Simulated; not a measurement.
# The platinum atom (triplet): the correlation ladder, def2-TZVPD

How much of the correlation energy of the platinum atom (triplet) does each wave-function method recover here?

Program: an electronic-structure code, Gaussian basis. Level of theory: def2-TZVPD, core rule «outside noble gas», up to 4 orbitals frozen. These are calculated values, not measurements.

Plan: UHF; CCSD(T) on ROHF; CCSD(T) on UHF; CISD; CCSDT(Q) on ROHF; CCSDT(Q) on UHF; CASSCF and MRCISD+Q, 10 electrons in 6 orbitals; CASSCF and MRCISD+Q(relaxed), 10 electrons in 6 orbitals; CASSCF and NEVPT4(SD), 10 electrons in 6 orbitals; CASSCF and NEVPT2, 10 electrons in 6 orbitals.

2 further runs of the same task are left out: 2 that didn't finish.

## Step 1: The atom

A free atom, in its lowest state of this spin that the program finds. No spin-orbit coupling is included. Elements past krypton take def2 core potentials.

1 atom, charge 0, spin multiplicity 3.

In the tables R marks a restricted open-shell determinant and U an unrestricted one; 'valence' is the active space of 10 electrons in 6 orbitals; energies count from the table's Hartree-Fock row.

## Step 2: UHF

in.yaml reads:

```yaml
crystal:
  periodic: [false, false, false]
  atoms:
    - {symbol: Pt, position_ang: [0.000000, 0.000000, 0.000000]}
basis:
  gaussian: {orbitals: def2-TZVPD}
magnetization: {spin_polarized: true, initial_magnetization: 2}
hamiltonian: {xc: hf}
output: {orbitals: {seedname: orbitals}}
```

Command:

```bash
$ dft run in.yaml --threads 1 --pin off --events-out ev --progress --plain --max-ram 2393MiB
```

Output:

```text
Functional definition: HF
  name "HF"
  cite "Fock, Z. Phys. 61, 126 (1930) doi:10.1007/BF01340294"
  parent pbe
  exchange = exact_x
  correlation = 0
260 factors; integrals over basis functions are off by at most 2.7e-4 eV
mean field evaluation 1: about -3221.0503 eV, gradient 1.4e1 eV
mean field evaluation 2: about -3221.0523 eV, gradient 1.4e1 eV
mean field evaluation 4: about -3221.7419 eV, gradient 1.0e0 eV
mean field evaluation 8: about -3221.7629 eV, gradient 1.4e-2 eV
mean field evaluation 16: about -3221.7629 eV, gradient 4.9e-6 eV
mean field evaluation 32: about -3219.2993 eV, gradient 1.9e1 eV
mean field evaluation 64: about -3221.7598 eV, gradient 5.6e-2 eV
mean field evaluation 96: about -3221.3657 eV, gradient 4.4e-1 eV
mean field evaluation 128: about -3221.4158 eV, gradient 1.2e-1 eV
mean field evaluation 160: about -3221.2409 eV, gradient 9.1e-1 eV
mean field evaluation 192: about -3221.7628 eV, gradient 9.3e-2 eV
mean field evaluation 224: about -3221.7601 eV, gradient 1.6e-2 eV
mean field evaluation 256: about -3221.0196 eV, gradient 7.8e0 eV
mean field evaluation 288: about -3221.7627 eV, gradient 6.8e-3 eV
mean field evaluation 320: about -3221.7415 eV, gradient 1.0e0 eV
mean field evaluation 352: about -3221.1047 eV, gradient 8.7e-1 eV
mean field evaluation 384: about -3221.4189 eV, gradient 7.4e-7 eV
mean field evaluation 416: about -3219.6416 eV, gradient 8.0e0 eV
mean field -3221.76291156 eV, -118.3976032106 hartree, gradient 4.9e-6 eV, S^2 2.003014; 8 other end points of the search recorded, 0 dependent functions left out
reference -3221.76291156 eV, -118.3976032106 hartree; 10, 8 occupied and 33, 35 virtual orbitals, 260 factors
Total energy: -3221.76291156 eV, -118.3976032106 hartree
```

It took 0.75 s on 1 thread of Intel Xeon 6975P-C, shared host.

From the report: ⟨S²⟩ of the determinant 2.003 (pure triplet: 2.00).

## Step 3: CCSD(T) on ROHF

in.yaml reads:

```yaml
crystal:
  periodic: [false, false, false]
  atoms:
    - {symbol: Pt, position_ang: [0.000000, 0.000000, 0.000000]}
basis:
  gaussian: {orbitals: def2-TZVPD}
magnetization: {spin_polarized: false, initial_magnetization: 2}
correlation: {method: ccsd_t, electrons: outside_noble_gas}
```

Launched as before.

Output:

```text
Functional definition: HF
  name "HF"
  cite "Fock, Z. Phys. 61, 126 (1930) doi:10.1007/BF01340294"
  parent pbe
  exchange = exact_x
  correlation = 0
260 factors; integrals over basis functions are off by at most 2.7e-4 eV
mean field evaluation 1: about -3221.1928 eV, gradient 1.7e1 eV
mean field evaluation 2: about -3221.1928 eV, gradient 1.7e1 eV
mean field evaluation 4: about -3221.6906 eV, gradient 5.6e-1 eV
mean field evaluation 8: about -3221.6948 eV, gradient 3.0e-3 eV
mean field evaluation 16: about -3221.6962 eV, gradient 7.1e-1 eV
mean field evaluation 32: about -3221.2758 eV, gradient 4.8e-1 eV
mean field evaluation 64: about -3221.6948 eV, gradient 4.6e-5 eV
mean field evaluation 96: about -3221.2833 eV, gradient 2.4e-6 eV
mean field evaluation 128: about -3220.4187 eV, gradient 2.0e1 eV
mean field evaluation 160: about -3221.6576 eV, gradient 4.1e0 eV
mean field evaluation 192: about -3221.6948 eV, gradient 7.7e-7 eV
mean field evaluation 224: about -3221.2829 eV, gradient 2.4e-1 eV
mean field evaluation 256: about -3221.6986 eV, gradient 1.2e-4 eV
mean field evaluation 288: about -3220.9795 eV, gradient 5.9e-1 eV
mean field evaluation 320: about -3221.6934 eV, gradient 9.3e-2 eV
mean field evaluation 352: about -3220.6883 eV, gradient 1.5e0 eV
mean field evaluation 384: about -3221.6940 eV, gradient 6.6e-1 eV
mean field evaluation 416: about -3221.6948 eV, gradient 9.1e-3 eV
mean field evaluation 448: about -3221.6985 eV, gradient 2.4e-2 eV
mean field evaluation 480: about -3221.1675 eV, gradient 1.2e0 eV
mean field evaluation 512: about -3220.9802 eV, gradient 1.7e-2 eV
mean field evaluation 544: about -3221.2833 eV, gradient 7.1e-3 eV
mean field evaluation 576: about -3220.6805 eV, gradient 1.5e0 eV
mean field evaluation 608: about -3219.1751 eV, gradient 2.1e1 eV
mean field evaluation 640: about -3221.2122 eV, gradient 6.9e-1 eV
mean field evaluation 672: about -3220.9802 eV, gradient 8.6e-3 eV
mean field evaluation 704: about -3221.6946 eV, gradient 4.7e-2 eV
mean field evaluation 736: about -3220.0624 eV, gradient 5.2e-1 eV
mean field evaluation 768: about -3221.6985 eV, gradient 1.2e-1 eV
mean field evaluation 800: about -3221.2833 eV, gradient 7.7e-3 eV
mean field evaluation 832: about -3220.8638 eV, gradient 1.4e0 eV
mean field -3221.69860004 eV, -118.3952398058 hartree, gradient 2.9e-6 eV, S^2 2.000000; 19 other end points of the search recorded, 0 dependent functions left out
mean field evaluation 864: about -3221.7629 eV, gradient 2.5e-4 eV
mean field evaluation 896: about -3221.7606 eV, gradient 1.1e-1 eV
mean field evaluation 928: about -3221.3031 eV, gradient 3.2e0 eV
mean field evaluation 960: about -3221.7629 eV, gradient 2.4e-4 eV
mean field evaluation 992: about -3220.8984 eV, gradient 7.6e0 eV
mean field evaluation 1024: about -3221.7628 eV, gradient 3.3e-2 eV
determinant -3221.69860004 eV, -118.3952398058 hartree, with singles and doubles -3227.84779426 eV, -118.6212185252 hartree
determinant -3221.69484812 eV, -118.3951019252 hartree, with singles and doubles -3227.84831319 eV, -118.6212375956 hartree
determinant -3221.28325578 eV, -118.3799761856 hartree, with singles and doubles -3227.44498655 eV, -118.6064156150 hartree
determinant -3221.22292434 eV, -118.3777590464 hartree, with singles and doubles -3227.54462259 eV, -118.6100771720 hartree
determinant -3220.98021311 eV, -118.3688395729 hartree, with singles and doubles -3227.25666146 eV, -118.5994947957 hartree
determinant -3220.06295304 eV, -118.3351308870 hartree, with singles and doubles -3226.52469624 eV, -118.5725955700 hartree
determinant -3221.69860004 eV, -118.3952398058 hartree, with singles and doubles -3227.85146010 eV, -118.6213532425 hartree
determinant -3221.69484812 eV, -118.3951019252 hartree, with singles and doubles -3227.85183403 eV, -118.6213669842 hartree
determinant -3221.28325578 eV, -118.3799761856 hartree, with singles and doubles -3227.43339092 eV, -118.6059894834 hartree
determinant -3221.22292434 eV, -118.3777590464 hartree, with singles and doubles -3227.40437671 eV, -118.6049232307 hartree
4 core orbitals not correlated: weight in the atoms' cores, before any rotation towards them, 1.000 or more for the frozen orbitals, at most 0.000 for the correlated occupied ones
reference -3221.69860004 eV, -118.3952398058 hartree; 6, 4 occupied and 33, 35 virtual orbitals, 260 factors
second order -6.31326320 eV of doubles, -0.00233345 eV of singles
cycle   1  -6.15285987 eV  change    1.9e-7 eV  update   2.7e-6
perturbative correction -0.12618584 eV, -0.0046372441 hartree
Total energy: -3227.97764576 eV, -118.6259904797 hartree
```

It took 3.2 s on 1 thread of Intel Xeon 6975P-C, shared host.

From the report: correlation -6.2790 eV; T1 0.013; largest double amplitude 0.03.

## Step 4: CCSD(T) on UHF

in.yaml reads:

```yaml
crystal:
  periodic: [false, false, false]
  atoms:
    - {symbol: Pt, position_ang: [0.000000, 0.000000, 0.000000]}
basis:
  gaussian: {orbitals: def2-TZVPD}
magnetization: {spin_polarized: true, initial_magnetization: 2}
correlation: {method: ccsd_t, electrons: outside_noble_gas}
```

Same command.

Output:

```text
Functional definition: HF
  name "HF"
  cite "Fock, Z. Phys. 61, 126 (1930) doi:10.1007/BF01340294"
  parent pbe
  exchange = exact_x
  correlation = 0
260 factors; integrals over basis functions are off by at most 2.7e-4 eV
mean field evaluation 1: about -3221.0503 eV, gradient 1.4e1 eV
mean field evaluation 2: about -3221.0523 eV, gradient 1.4e1 eV
mean field evaluation 4: about -3221.7419 eV, gradient 1.0e0 eV
mean field evaluation 8: about -3221.7629 eV, gradient 1.4e-2 eV
mean field evaluation 16: about -3221.3892 eV, gradient 1.2e0 eV
mean field evaluation 32: about -3221.7625 eV, gradient 4.4e-2 eV
mean field evaluation 64: about -3217.0764 eV, gradient 2.8e1 eV
mean field evaluation 96: about -3221.1079 eV, gradient 1.4e-6 eV
mean field evaluation 128: about -3221.6553 eV, gradient 5.5e0 eV
mean field evaluation 160: about -3221.3765 eV, gradient 1.7e0 eV
mean field evaluation 192: about -3221.7591 eV, gradient 9.4e-1 eV
mean field evaluation 224: about -3221.7543 eV, gradient 3.5e-1 eV
mean field evaluation 256: about -3221.7621 eV, gradient 3.6e-2 eV
mean field evaluation 288: about -3221.4180 eV, gradient 9.2e-2 eV
mean field evaluation 320: about -3220.3411 eV, gradient 1.6e1 eV
mean field evaluation 352: about -3220.7495 eV, gradient 1.1e1 eV
mean field evaluation 384: about -3221.7628 eV, gradient 3.1e-2 eV
mean field evaluation 416: about -3217.1475 eV, gradient 1.0e1 eV
mean field evaluation 448: about -3217.6296 eV, gradient 9.1e-1 eV
mean field evaluation 480: about -3217.7058 eV, gradient 3.9e-3 eV
mean field evaluation 512: about -3216.8955 eV, gradient 1.0e1 eV
mean field evaluation 544: about -3220.8984 eV, gradient 7.6e0 eV
mean field evaluation 576: about -3221.7545 eV, gradient 2.9e-1 eV
mean field evaluation 608: about -3221.7629 eV, gradient 1.1e-2 eV
mean field evaluation 640: about -3221.7605 eV, gradient 6.2e-3 eV
mean field evaluation 672: about -3221.2957 eV, gradient 8.0e-1 eV
mean field evaluation 704: about -3221.1079 eV, gradient 2.0e-2 eV
mean field evaluation 736: about -3221.4189 eV, gradient 2.0e-3 eV
mean field evaluation 768: about -3220.1611 eV, gradient 3.9e-4 eV
mean field evaluation 800: about -3221.7626 eV, gradient 4.2e-2 eV
mean field evaluation 832: about -3221.7601 eV, gradient 3.1e-2 eV
mean field evaluation 864: about -3220.1562 eV, gradient 6.0e-1 eV
mean field evaluation 896: about -3221.0506 eV, gradient 2.1e0 eV
mean field evaluation 928: about -3221.4189 eV, gradient 1.3e-3 eV
mean field evaluation 960: about -3220.6705 eV, gradient 1.3e0 eV
mean field evaluation 992: about -3221.7629 eV, gradient 5.9e-4 eV
mean field evaluation 1024: about -3217.7566 eV, gradient 7.8e-1 eV
mean field evaluation 1056: about -3217.8810 eV, gradient 2.3e-1 eV
mean field evaluation 1088: about -3217.8862 eV, gradient 3.3e-2 eV
mean field -3221.76291156 eV, -118.3976032106 hartree, gradient 4.3e-6 eV, S^2 2.003014; 20 other end points of the search recorded, 0 dependent functions left out
determinant -3221.76291156 eV, -118.3976032106 hartree, with singles and doubles -3227.90328032 eV, -118.6232576002 hartree
determinant -3221.76008026 eV, -118.3974991621 hartree, with singles and doubles -3227.89737657 eV, -118.6230406416 hartree
determinant -3221.41893265 eV, -118.3849622185 hartree, with singles and doubles -3227.51995610 eV, -118.6091706950 hartree
determinant -3221.37365416 eV, -118.3832982648 hartree, with singles and doubles -3227.65578860 eV, -118.6141624474 hartree
determinant -3221.10790900 eV, -118.3735323105 hartree, with singles and doubles -3227.31704738 eV, -118.6017139371 hartree
determinant -3220.16110542 eV, -118.3387379204 hartree, with singles and doubles -3226.54598727 eV, -118.5733780007 hartree
determinant -3221.76291156 eV, -118.3976032106 hartree, with singles and doubles -3227.90091829 eV, -118.6231707974 hartree
determinant -3221.76008026 eV, -118.3974991621 hartree, with singles and doubles -3227.89959797 eV, -118.6231222765 hartree
determinant -3221.41893265 eV, -118.3849622185 hartree, with singles and doubles -3227.51588506 eV, -118.6090210871 hartree
determinant -3221.37365416 eV, -118.3832982648 hartree, with singles and doubles -3227.86980795 eV, -118.6220275133 hartree
4 core orbitals not correlated: weight in the atoms' cores, before any rotation towards them, 1.000 or more for the frozen orbitals, at most 0.000 for the correlated occupied ones
reference -3221.76291156 eV, -118.3976032106 hartree; 6, 4 occupied and 33, 35 virtual orbitals, 260 factors
second order -6.29610455 eV of doubles, -0.00000000 eV of singles
cycle   1  -6.13800572 eV  change    1.0e-6 eV  update   3.3e-6
perturbative correction -0.12518281 eV, -0.0046003835 hartree
Total energy: -3228.02610009 eV, -118.6277711438 hartree
```

It took 3.8 s on 1 thread of Intel Xeon 6975P-C, shared host.

From the report: ⟨S²⟩ of the determinant 2.003 (pure triplet: 2.00); correlation -6.2632 eV; T1 0.014; largest double amplitude 0.03.

## Step 5: CISD

in.yaml reads:

```yaml
crystal:
  periodic: [false, false, false]
  atoms:
    - {symbol: Pt, position_ang: [0.000000, 0.000000, 0.000000]}
basis:
  gaussian: {orbitals: def2-TZVPD}
magnetization: {spin_polarized: false, initial_magnetization: 2}
correlation: {active_space: {ras: {orbitals: [4, 2, 33], electrons: 10, max_holes: 2, max_particles: 2}, fixed_orbitals: true}}
```

The command is unchanged.

Output:

```text
Functional definition: HF
  name "HF"
  cite "Fock, Z. Phys. 61, 126 (1930) doi:10.1007/BF01340294"
  parent pbe
  exchange = exact_x
  correlation = 0
260 factors; integrals over basis functions are off by at most 2.7e-4 eV
mean field evaluation 1: about -3221.1928 eV, gradient 1.7e1 eV
mean field evaluation 2: about -3221.1928 eV, gradient 1.7e1 eV
mean field evaluation 4: about -3221.6906 eV, gradient 5.6e-1 eV
mean field evaluation 8: about -3221.6948 eV, gradient 3.0e-3 eV
mean field evaluation 16: about -3221.6962 eV, gradient 7.1e-1 eV
mean field evaluation 32: about -3221.6933 eV, gradient 3.9e-1 eV
mean field evaluation 64: about -3221.2795 eV, gradient 1.2e0 eV
mean field evaluation 96: about -3219.5536 eV, gradient 2.0e1 eV
mean field evaluation 128: about -3221.2627 eV, gradient 1.1e0 eV
mean field evaluation 160: about -3221.2501 eV, gradient 1.7e0 eV
mean field evaluation 192: about -3221.2435 eV, gradient 8.3e-1 eV
mean field evaluation 224: about -3221.6985 eV, gradient 1.5e-1 eV
mean field -3221.69860004 eV, -118.3952398058 hartree, gradient 2.9e-6 eV, S^2 2.000000; 16 other end points of the search recorded, 0 dependent functions left out
reference -3221.69860004 eV, -118.3952398058 hartree; 10, 8 occupied and 33, 35 virtual orbitals, 260 factors
state -3227.53703722 eV, -118.6097984146 hartree
Total energy: -3227.53703722 eV, -118.6097984146 hartree
```

It took 1.6 s on 1 thread of Intel Xeon 6975P-C, shared host.

From the report: 39,205 determinants.

## Step 6: CCSDT(Q) on ROHF

in.yaml reads:

```yaml
crystal:
  periodic: [false, false, false]
  atoms:
    - {symbol: Pt, position_ang: [0.000000, 0.000000, 0.000000]}
basis:
  gaussian: {orbitals: def2-TZVPD}
magnetization: {spin_polarized: false, initial_magnetization: 2}
correlation: {method: ccsdt_q, electrons: outside_noble_gas}
```

Launched as before.

Output:

```text
Functional definition: HF
  name "HF"
  cite "Fock, Z. Phys. 61, 126 (1930) doi:10.1007/BF01340294"
  parent pbe
  exchange = exact_x
  correlation = 0
384 factors; integrals over basis functions are off by at most 1.9e-8 eV
mean field evaluation 1: about -3221.1928 eV, gradient 1.7e1 eV
mean field evaluation 2: about -3221.1928 eV, gradient 1.7e1 eV
mean field evaluation 4: about -3221.6906 eV, gradient 5.6e-1 eV
mean field evaluation 8: about -3221.6948 eV, gradient 3.0e-3 eV
mean field evaluation 16: about -3221.6962 eV, gradient 7.1e-1 eV
mean field evaluation 32: about -3221.2758 eV, gradient 4.8e-1 eV
mean field evaluation 64: about -3221.6986 eV, gradient 6.0e-4 eV
mean field evaluation 96: about -3221.2833 eV, gradient 2.0e-4 eV
mean field evaluation 128: about -3221.2833 eV, gradient 5.8e-4 eV
mean field evaluation 160: about -3221.4523 eV, gradient 1.4e0 eV
mean field evaluation 192: about -3221.6948 eV, gradient 1.9e-6 eV
mean field evaluation 224: about -3221.2829 eV, gradient 2.4e-1 eV
mean field evaluation 256: about -3221.6986 eV, gradient 1.2e-4 eV
mean field evaluation 288: about -3220.9795 eV, gradient 5.9e-1 eV
mean field evaluation 320: about -3221.6934 eV, gradient 9.3e-2 eV
mean field evaluation 352: about -3220.6883 eV, gradient 1.5e0 eV
mean field evaluation 384: about -3221.6940 eV, gradient 6.6e-1 eV
mean field evaluation 416: about -3221.6948 eV, gradient 9.1e-3 eV
mean field evaluation 448: about -3221.6985 eV, gradient 2.4e-2 eV
mean field evaluation 480: about -3221.1675 eV, gradient 1.2e0 eV
mean field evaluation 512: about -3220.9802 eV, gradient 1.7e-2 eV
mean field evaluation 544: about -3221.2833 eV, gradient 7.1e-3 eV
mean field evaluation 576: about -3220.6805 eV, gradient 1.5e0 eV
mean field evaluation 608: about -3219.1751 eV, gradient 2.1e1 eV
mean field evaluation 640: about -3221.2235 eV, gradient 6.7e-1 eV
mean field evaluation 672: about -3220.9802 eV, gradient 2.9e-4 eV
mean field evaluation 704: about -3221.6948 eV, gradient 1.6e-3 eV
mean field evaluation 736: about -3220.9802 eV, gradient 3.6e-6 eV
mean field evaluation 768: about -3221.6918 eV, gradient 5.9e-1 eV
mean field evaluation 800: about -3221.1669 eV, gradient 9.1e-1 eV
mean field evaluation 832: about -3220.0629 eV, gradient 2.4e-2 eV
mean field -3221.69860107 eV, -118.3952398437 hartree, gradient 5.5e-7 eV, S^2 2.000000; 19 other end points of the search recorded, 0 dependent functions left out
mean field evaluation 864: about -3219.6175 eV, gradient 1.9e1 eV
mean field evaluation 896: about -3221.7629 eV, gradient 1.9e-3 eV
mean field evaluation 928: about -3221.7546 eV, gradient 7.4e-1 eV
mean field evaluation 960: about -3221.7620 eV, gradient 1.2e-2 eV
mean field evaluation 992: about -3221.7593 eV, gradient 4.0e-1 eV
mean field evaluation 1024: about -3221.7464 eV, gradient 2.1e0 eV
determinant -3221.69860107 eV, -118.3952398437 hartree, with singles and doubles -3227.84780975 eV, -118.6212190944 hartree
determinant -3221.69484913 eV, -118.3951019625 hartree, with singles and doubles -3227.84832863 eV, -118.6212381630 hartree
determinant -3221.28325599 eV, -118.3799761933 hartree, with singles and doubles -3227.44499876 eV, -118.6064160635 hartree
determinant -3221.22292436 eV, -118.3777590468 hartree, with singles and doubles -3227.54463255 eV, -118.6100775379 hartree
determinant -3220.98021337 eV, -118.3688395825 hartree, with singles and doubles -3227.25667316 eV, -118.5994952256 hartree
determinant -3220.06295341 eV, -118.3351309009 hartree, with singles and doubles -3226.52470847 eV, -118.5725960193 hartree
determinant -3221.69860107 eV, -118.3952398437 hartree, with singles and doubles -3227.85146785 eV, -118.6213535270 hartree
determinant -3221.69484913 eV, -118.3951019625 hartree, with singles and doubles -3227.85184179 eV, -118.6213672694 hartree
determinant -3221.28325599 eV, -118.3799761933 hartree, with singles and doubles -3227.43340124 eV, -118.6059898626 hartree
determinant -3221.22292436 eV, -118.3777590468 hartree, with singles and doubles -3227.40438745 eV, -118.6049236254 hartree
4 core orbitals not correlated: weight in the atoms' cores, before any rotation towards them, 1.000 or more for the frozen orbitals, at most 0.000 for the correlated occupied ones
reference -3221.69860107 eV, -118.3952398437 hartree; 6, 4 occupied and 33, 35 virtual orbitals, 384 factors
second order -6.31328777 eV of doubles, -0.00233350 eV of singles
cycle   1  -6.03539333 eV  change    2.8e-1 eV  update   6.2e-2
cycle   2  -6.20615943 eV  change   -1.7e-1 eV  update   2.9e-2
cycle   3  -6.28776654 eV  change   -8.2e-2 eV  update   1.2e-2
cycle   4  -6.28600976 eV  change    1.8e-3 eV  update   3.8e-3
cycle   5  -6.28394935 eV  change    2.1e-3 eV  update   1.7e-3
cycle   6  -6.28548459 eV  change   -1.5e-3 eV  update   7.2e-4
cycle   7  -6.28648588 eV  change   -1.0e-3 eV  update   3.1e-4
cycle   8  -6.28649736 eV  change   -1.1e-5 eV  update   1.4e-4
cycle   9  -6.28628648 eV  change    2.1e-4 eV  update   5.9e-5
cycle  10  -6.28627878 eV  change    7.7e-6 eV  update   2.1e-5
cycle  11  -6.28628364 eV  change   -4.9e-6 eV  update   8.2e-6
cycle  12  -6.28628017 eV  change    3.5e-6 eV  update   4.1e-6
cycle  13  -6.28628405 eV  change   -3.9e-6 eV  update   1.6e-6
cycle  14  -6.28628469 eV  change   -6.4e-7 eV  update   7.5e-7
perturbative correction -0.00700823 eV, -0.0002575476 hartree
Total energy: -3227.99189399 eV, -118.6265140926 hartree
```

Run time: 16 s. Hardware: 1 thread of Intel Xeon 6975P-C, shared host; peak memory 0.36 GiB.

From the report: correlation -6.2933 eV; T1 0.012; largest double amplitude 0.03.

(Continued in part 2 of 2.)
